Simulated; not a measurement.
# B₂GeH (doublet): correlated methods under varied settings at a displaced geometry (v1)

Aim: run B₂GeH (doublet) at one geometry under a spread of methods and options, and see what each costs and gives.

Method: the settings change from run to run; program: unnamed code, Gaussian basis.

31 further runs of the same task are left out: 16 that didn't finish, 15 set aside as unsound or not needed.

### Step 1. The geometry

The geometry is a PBE0/def2-TZVP stationary point (not a proven minimum) with its atoms shifted at random (size 0.040 Å). No spin-orbit coupling is included. The filled d shell of Ge may be among the frozen orbitals whatever the setting's name suggests; the logs give the count.

4 atoms, charge 0, spin multiplicity 2.

Atoms are counted from 1 here; the program's logs count them from 0.

Bond lengths: B1–B2 1.537 Å, B1–Ge3 1.942 Å, B2–Ge3 2.168 Å, B2–H4 1.174 Å. Angles: B2–B1–Ge3 76.1°, B1–B2–Ge3 60.4°, B1–B2–H4 161.7°, Ge3–B2–H4 137.7°, B1–Ge3–B2 43.5°.

### Step 2. CISD/6-31G*

The input, in.yaml:

```yaml
crystal:
  periodic: [false, false, false]
  atoms:
    - {symbol: B, position_ang: [-0.035252, -1.060134, 1.113881]}
    - {symbol: B, position_ang: [-0.036086, 0.361891, 1.697453]}
    - {symbol: Ge, position_ang: [0.011878, 0.086518, -0.452515]}
    - {symbol: H, position_ang: [-0.090898, 1.254047, 2.457852]}
basis:
  gaussian: {orbitals: "6-31G*"}
magnetization: {spin_polarized: false, initial_magnetization: 1}
correlation: {active_space: {ras: {orbitals: [5, 1, 45], electrons: 11, max_holes: 2, max_particles: 2}, fixed_orbitals: true}}
accuracy: high
```

The run is started by

```sh
$ dft run in.yaml --threads 1 --pin off --events-out ev --progress --plain --max-ram 2393MiB
```

What it wrote:

```text
Functional definition: HF
  name "HF"
  cite "Fock, Z. Phys. 61, 126 (1930) doi:10.1007/BF01340294"
  parent pbe
  exchange = exact_x
  correlation = 0
1303 factors; integrals over basis functions are off by at most 4.6e-9 eV
mean field evaluation 1: about -57819.4049 eV, gradient 1.3e1 eV
mean field evaluation 2: about -57819.4485 eV, gradient 1.3e1 eV
mean field evaluation 4: about -57820.3485 eV, gradient 4.0e0 eV
mean field evaluation 8: about -57820.4238 eV, gradient 3.0e-1 eV
mean field evaluation 16: about -57820.4289 eV, gradient 4.9e-2 eV
mean field evaluation 32: about -57820.4865 eV, gradient 3.3e-1 eV
mean field evaluation 64: about -57820.3927 eV, gradient 1.9e0 eV
mean field evaluation 96: about -57820.4891 eV, gradient 6.3e-2 eV
mean field -57820.48946158 eV, -2124.8637955778 hartree, gradient 4.8e-8 eV, S^2 0.750000; 7 other end points of the search recorded, 0 dependent functions left out
reference -57820.48946158 eV, -2124.8637955778 hartree; 22, 21 occupied and 45, 46 virtual orbitals, 1303 factors
state -57826.57628907 eV, -2125.0874823622 hartree
Total energy: -57826.57628907 eV, -2125.0874823622 hartree
```

Wall time 31 s (1 thread of Intel Xeon at 2.50GHz, shared host).

From the report: 132,801 determinants.

### Step 3. CCSD(T) on ROHF/6-31G

in.yaml, as its differences from that of step 2:

```diff
@@ -8,5 +8,5 @@
 basis:
-  gaussian: {orbitals: "6-31G*"}
+  gaussian: {orbitals: 6-31G}
 magnetization: {spin_polarized: false, initial_magnetization: 1}
-correlation: {active_space: {ras: {orbitals: [5, 1, 45], electrons: 11, max_holes: 2, max_particles: 2}, fixed_orbitals: true}}
-accuracy: high
+correlation: {method: ccsd_t, electrons: outside_noble_gas, diis_vectors: 1}
+scf: {lower_state_search: off}
```

Same command.

What it wrote, shortened:

```text
Functional definition: HF
  name "HF"
  cite "Fock, Z. Phys. 61, 126 (1930) doi:10.1007/BF01340294"
  parent pbe
[...]
534 factors; integrals over basis functions are off by at most 3.6e-4 eV
[...]
mean field -57818.46284003 eV, -2124.7893186094 hartree, gradient 3.7e-6 eV, S^2 0.750000; 0 other end points of the search recorded, 0 dependent functions left out
16 core orbitals not correlated: weight in the atoms' cores, before any rotation towards them, 0.998 or more for the frozen orbitals, at most 0.001 for the correlated occupied ones
reference -57818.46284003 eV, -2124.7893186094 hartree; 6, 5 occupied and 27, 28 virtual orbitals, 534 factors
second order -4.94749992 eV of doubles, -0.07195977 eV of singles
cycle   1  -5.06196284 eV  change   -4.1e-2 eV  update   1.0e-1
[...]
cycle  28  -5.47188675 eV  change   -7.6e-6 eV  update   1.3e-5
perturbative correction -0.39571591 eV, -0.0145422915 hartree
Total energy: -57824.33044269 eV, -2125.0049490300 hartree
Checks for a lower state left out: stability, starts, cluster_reference, orbital_swaps, neighbouring_geometries, increment
```

Wall time 4 s (1 thread of Intel Xeon at 2.50GHz, shared host).

From the report: correlation -5.8676 eV; T1 0.049; largest double amplitude 0.13.

### Step 4. HF/6-31G

in.yaml, as its differences from that of step 3:

```diff
@@ -8,5 +8,6 @@
 basis:
-  gaussian: {orbitals: 6-31G}
+  gaussian: {orbitals: 6-31G, fitting: {mean_field: def2-universal-jkfit}}
 magnetization: {spin_polarized: false, initial_magnetization: 1}
-correlation: {method: ccsd_t, electrons: outside_noble_gas, diis_vectors: 1}
-scf: {lower_state_search: off}
+hamiltonian: {xc: hf}
+accuracy: high
+output: {orbitals: {seedname: orbitals}}
```

Launched as before.

What it wrote:

```text
Functional definition: HF
  name "HF"
  cite "Fock, Z. Phys. 61, 126 (1930) doi:10.1007/BF01340294"
  parent pbe
  exchange = exact_x
  correlation = 0
434 factors; integrals over basis functions are off by at most 3.5e-2 eV
mean field evaluation 1: about -57817.5346 eV, gradient 1.2e1 eV
mean field evaluation 2: about -57818.0983 eV, gradient 8.4e0 eV
mean field evaluation 4: about -57818.4457 eV, gradient 7.5e-1 eV
mean field evaluation 8: about -57818.4603 eV, gradient 4.1e-3 eV
mean field evaluation 16: about -57818.4293 eV, gradient 4.9e-1 eV
mean field evaluation 32: about -57818.4233 eV, gradient 8.9e-2 eV
mean field evaluation 64: about -57817.8012 eV, gradient 1.6e0 eV
mean field evaluation 96: about -57817.5702 eV, gradient 1.1e0 eV
mean field evaluation 128: about -57818.4602 eV, gradient 5.8e-3 eV
mean field -57818.46027791 eV, -2124.7892244531 hartree, gradient 2.5e-8 eV, S^2 0.750000; 3 other end points of the search recorded, 0 dependent functions left out
reference -57818.46027791 eV, -2124.7892244531 hartree; 22, 21 occupied and 27, 28 virtual orbitals, 434 factors
Total energy: -57818.46027791 eV, -2124.7892244531 hartree
```

Run time: 8 s. Hardware: 1 thread of Intel Xeon at 2.50GHz, shared host.

### Step 5. CISD/def2-SVP

in.yaml, as its differences from that of step 4:

```diff
@@ -8,6 +8,6 @@
 basis:
-  gaussian: {orbitals: 6-31G, fitting: {mean_field: def2-universal-jkfit}}
+  gaussian: {orbitals: def2-SVP}
 magnetization: {spin_polarized: false, initial_magnetization: 1}
-hamiltonian: {xc: hf}
-accuracy: high
-output: {orbitals: {seedname: orbitals}}
+hamiltonian: {pseudopotentials: {relativity: scalar}}
+correlation: {active_space: {ras: {orbitals: [5, 1, 43], electrons: 11, max_holes: 2, max_particles: 2}, fixed_orbitals: true}}
+scf: {lower_state_search: full}
```

Launched as before.

What it wrote, shortened:

```text
Functional definition: HF
  name "HF"
  cite "Fock, Z. Phys. 61, 126 (1930) doi:10.1007/BF01340294"
  parent pbe
[...]
654 factors; integrals over basis functions are off by at most 9.0e-4 eV
[...]
mean field -58286.69814452 eV, -2141.9966486681 hartree, gradient 2.7e-6 eV, S^2 0.750000; 14 other end points of the search recorded, 0 dependent functions left out
reference -58286.69814452 eV, -2141.9966486681 hartree; 22, 21 occupied and 43, 44 virtual orbitals, 654 factors
state -58292.91543877 eV, -2142.2251300175 hartree
Total energy: -58292.91543877 eV, -2142.2251300175 hartree
Relativity: scalar
```

Wall time 37 s (1 thread of Intel Xeon at 2.50GHz, shared host).

From the report: 121,309 determinants.

### Step 6. CCSDT(Q) on ROHF/STO-3G

The input, in.yaml:

```yaml
crystal:
  periodic: [false, false, false]
  atoms:
    - {symbol: B, position_ang: [-0.035252, -1.060134, 1.113881]}
    - {symbol: B, position_ang: [-0.036086, 0.361891, 1.697453]}
    - {symbol: Ge, position_ang: [0.011878, 0.086518, -0.452515]}
    - {symbol: H, position_ang: [-0.090898, 1.254047, 2.457852]}
basis:
  gaussian: {orbitals: STO-3G}
magnetization: {spin_polarized: false, initial_magnetization: 1}
correlation: {method: ccsdt_q, electrons: outside_noble_gas}
accuracy: high
output: {forces: true}
```

Same command.

What it wrote, shortened:

```text
Functional definition: HF
  name "HF"
  cite "Fock, Z. Phys. 61, 126 (1930) doi:10.1007/BF01340294"
  parent pbe
[...]
448 factors; integrals over basis functions are off by at most 5.9e-9 eV
[...]
mean field -57166.98967245 eV, -2100.8481212853 hartree, gradient 2.8e-8 eV, S^2 0.750000; 13 other end points of the search recorded, 0 dependent functions left out
[...]
determinant -57166.98967245 eV, -2100.8481212853 hartree, with singles and doubles -57171.24240821 eV, -2101.0044064417 hartree
determinant -57166.71617242 eV, -2100.8380703445 hartree, with singles and doubles -57171.83297034 eV, -2101.0261091996 hartree
determinant -57165.88859287 eV, -2100.8076573572 hartree, with singles and doubles -57170.38949415 eV, -2100.9730624284 hartree
determinant -57164.62379541 eV, -2100.7611769077 hartree, with singles and doubles -57167.76400376 eV, -2100.8765774361 hartree
[...]
16 core orbitals not correlated, not the lowest: weight in the atoms' cores, before any rotation towards them, 0.905 or more for the frozen orbitals, at most 0.060 for the correlated occupied ones
reference -57166.71617242 eV, -2100.8380703445 hartree; 6, 5 occupied and 7, 8 virtual orbitals, 448 factors
second order -4.64783680 eV of doubles, -0.06554244 eV of singles
cycle   1  -4.64444187 eV  change    7.0e-2 eV  update   1.3e-1
[...]
cycle  43  -5.51936856 eV  change    1.0e-9 eV  update  9.9e-10
perturbative correction -0.04279356 eV, -0.0015726343 hartree
[...]
Total energy: -57172.27833455 eV, -2101.0424760324 hartree
Atom 0 at    -0.035252    -1.060134     1.113881 Å, force     0.123804     2.361778    -2.835106 eV/Å
Atom 1 at    -0.036086     0.361891     1.697453 Å, force    -0.073565    -0.414655    -1.670626 eV/Å
Atom 2 at     0.011878     0.086518    -0.452515 Å, force    -0.107882    -1.981124     4.406287 eV/Å
Atom 3 at    -0.090898     1.254047     2.457852 Å, force     0.057644     0.034001     0.099445 eV/Å
Dipole moment:     0.008472     0.054139    -0.336778 e Å
```

Wall time 52 s (1 thread of Intel Xeon at 2.50GHz, shared host).

From the report: correlation -5.5622 eV; T1 0.059; largest double amplitude 0.17.

### Step 7. MP2 on ROHF/cc-pVDZ

in.yaml, as its differences from that of step 6:

```diff
@@ -8,6 +8,4 @@
 basis:
-  gaussian: {orbitals: STO-3G}
+  gaussian: {orbitals: cc-pVDZ}
 magnetization: {spin_polarized: false, initial_magnetization: 1}
-correlation: {method: ccsdt_q, electrons: outside_noble_gas}
-accuracy: high
-output: {forces: true}
+correlation: {method: mp2, electrons: valence}
```

Same command.

What it wrote, shortened:

```text
Functional definition: HF
  name "HF"
  cite "Fock, Z. Phys. 61, 126 (1930) doi:10.1007/BF01340294"
  parent pbe
[...]
637 factors; integrals over basis functions are off by at most 7.9e-4 eV
[...]
mean field -57827.60119298 eV, -2125.1251468860 hartree, gradient 2.3e-7 eV, S^2 0.750000; 8 other end points of the search recorded, 0 dependent functions left out
[...]
unrestricted determinant -57827.92181106 eV, -2125.1369293832 hartree, S^2 1.3255
11 core orbitals not correlated: weight in the atoms' cores, before any rotation towards them, 1.000 or more for the frozen orbitals, at most 0.000 for the correlated occupied ones
reference -57827.60119298 eV, -2125.1251468860 hartree; 11, 10 occupied and 38, 39 virtual orbitals, 637 factors
second order -6.42433929 eV of doubles, -0.03164541 eV of singles
Total energy: -57834.05717768 eV, -2125.3623999477 hartree
```

Wall time 19 s (1 thread of Intel Xeon at 2.50GHz, shared host).

### Step 8. CCSD on ROHF/cc-pVDZ

in.yaml, as its differences from that of step 7:

```diff
@@ -10,2 +10,2 @@
 magnetization: {spin_polarized: false, initial_magnetization: 1}
-correlation: {method: mp2, electrons: valence}
+correlation: {method: ccsd, electrons: outside_noble_gas}
```

Launched as before.

What it wrote, shortened:

```text
Functional definition: HF
  name "HF"
  cite "Fock, Z. Phys. 61, 126 (1930) doi:10.1007/BF01340294"
  parent pbe
[...]
637 factors; integrals over basis functions are off by at most 7.9e-4 eV
[...]
mean field -57827.60119298 eV, -2125.1251468860 hartree, gradient 2.3e-7 eV, S^2 0.750000; 12 other end points of the search recorded, 0 dependent functions left out
[...]
determinant -57827.60119298 eV, -2125.1251468860 hartree, with singles and doubles -57834.44723113 eV, -2125.3767341478 hartree
determinant -57827.54981261 eV, -2125.1232586922 hartree, with singles and doubles -57834.92862763 eV, -2125.3944251427 hartree
determinant -57826.76567854 eV, -2125.0944422967 hartree, with singles and doubles -57833.75220384 eV, -2125.3511923659 hartree
determinant -57825.08263318 eV, -2125.0325915204 hartree, with singles and doubles -57832.46613434 eV, -2125.3039301835 hartree
determinant -57827.60119298 eV, -2125.1251468860 hartree, with singles and doubles -57834.43954975 eV, -2125.3764518623 hartree
determinant -57827.54981261 eV, -2125.1232586922 hartree, with singles and doubles -57834.95462990 eV, -2125.3953807085 hartree
unrestricted determinant -57827.92475374 eV, -2125.1370375248 hartree, S^2 1.3544
16 core orbitals not correlated: weight in the atoms' cores, before any rotation towards them, 0.999 or more for the frozen orbitals, at most 0.001 for the correlated occupied ones
reference -57827.54981261 eV, -2125.1232586922 hartree; 6, 5 occupied and 38, 39 virtual orbitals, 637 factors
second order -6.65600201 eV of doubles, -0.09058474 eV of singles
cycle   1  -7.40481658 eV  change    7.1e-7 eV  update   2.9e-6
Total energy: -57834.95462919 eV, -2125.3953806824 hartree
```

It took 2 min on 1 thread of Intel Xeon at 2.50GHz, shared host.

From the report: correlation -7.4048 eV; T1 0.081; largest double amplitude 0.13.

### Step 9. BCCD on ROHF/cc-pVDZ

in.yaml, as its differences from that of step 8:

```diff
@@ -10,2 +10,2 @@
 magnetization: {spin_polarized: false, initial_magnetization: 1}
-correlation: {method: ccsd, electrons: outside_noble_gas}
+correlation: {method: bccd, electrons: outside_noble_gas, diis_vectors: 12}
```

Launched as before.

What it wrote, shortened:

```text
Functional definition: HF
  name "HF"
  cite "Fock, Z. Phys. 61, 126 (1930) doi:10.1007/BF01340294"
  parent pbe
[...]
637 factors; integrals over basis functions are off by at most 7.9e-4 eV
[...]
mean field -57827.60119298 eV, -2125.1251468860 hartree, gradient 2.3e-7 eV, S^2 0.750000; 12 other end points of the search recorded, 0 dependent functions left out
[...]
determinant -57827.60119298 eV, -2125.1251468860 hartree, with singles and doubles -57834.44723113 eV, -2125.3767341478 hartree
determinant -57827.54981261 eV, -2125.1232586922 hartree, with singles and doubles -57834.92862763 eV, -2125.3944251427 hartree
determinant -57826.76567854 eV, -2125.0944422967 hartree, with singles and doubles -57833.75220384 eV, -2125.3511923659 hartree
determinant -57825.08263318 eV, -2125.0325915204 hartree, with singles and doubles -57832.46613434 eV, -2125.3039301835 hartree
determinant -57827.60119298 eV, -2125.1251468860 hartree, with singles and doubles -57834.43954975 eV, -2125.3764518623 hartree
determinant -57827.54981261 eV, -2125.1232586922 hartree, with singles and doubles -57834.95462990 eV, -2125.3953807085 hartree
unrestricted determinant -57827.92475374 eV, -2125.1370375248 hartree, S^2 1.3544
16 core orbitals not correlated: weight in the atoms' cores, before any rotation towards them, 0.999 or more for the frozen orbitals, at most 0.001 for the correlated occupied ones
reference -57827.54981261 eV, -2125.1232586922 hartree; 6, 5 occupied and 38, 39 virtual orbitals, 637 factors
second order -6.65600201 eV of doubles, -0.09058474 eV of singles
cycle   1  -7.34551896 eV  change    5.9e-2 eV  update   4.3e-2
[...]
cycle  18  -7.38422926 eV  change   -4.9e-6 eV  update   8.8e-6
Total energy: -57834.93404187 eV, -2125.3946241123 hartree
```

It took 2 min on 1 thread of Intel Xeon at 2.50GHz, shared host.

From the report: correlation -7.3842 eV; largest double amplitude 0.11.

### Step 10. The runs in one table

| level | correlated | functions | energy (eV) | time |
| --- | --- | --- | --- | --- |
| CISD/6-31G* | outside noble gas | 67 | -57826.5763 | 31 s |
| CCSD(T) on ROHF/6-31G | outside noble gas | 49 | -57824.3304 | 4 s |
| HF/6-31G |  | 49 | -57818.4603 | 8 s |
| CISD/def2-SVP (relativity set) | outside noble gas | 65 | -58292.9154 | 37 s |
| CCSDT(Q) on ROHF/STO-3G | outside noble gas | 29 | -57172.2783 | 52 s |
| MP2 on ROHF/cc-pVDZ | valence | 60 | -57834.0572 | 19 s |
| CCSD on ROHF/cc-pVDZ | outside noble gas | 60 | -57834.9546 | 2 min |
| BCCD on ROHF/cc-pVDZ | outside noble gas | 60 | -57834.9340 | 2 min |

### Step 11. What came out

```
quantity                        value
    runs                            8
quickest   CCSD(T) on ROHF/6-31G, 4 s
 slowest  BCCD on ROHF/cc-pVDZ, 2 min
```

Total energies in different bases, with other cores or another treatment of relativity can't be set against each other. BCCD on ROHF/cc-pVDZ took 30 times as long as CCSD(T) on ROHF/6-31G; the jobs differ in more than the method.
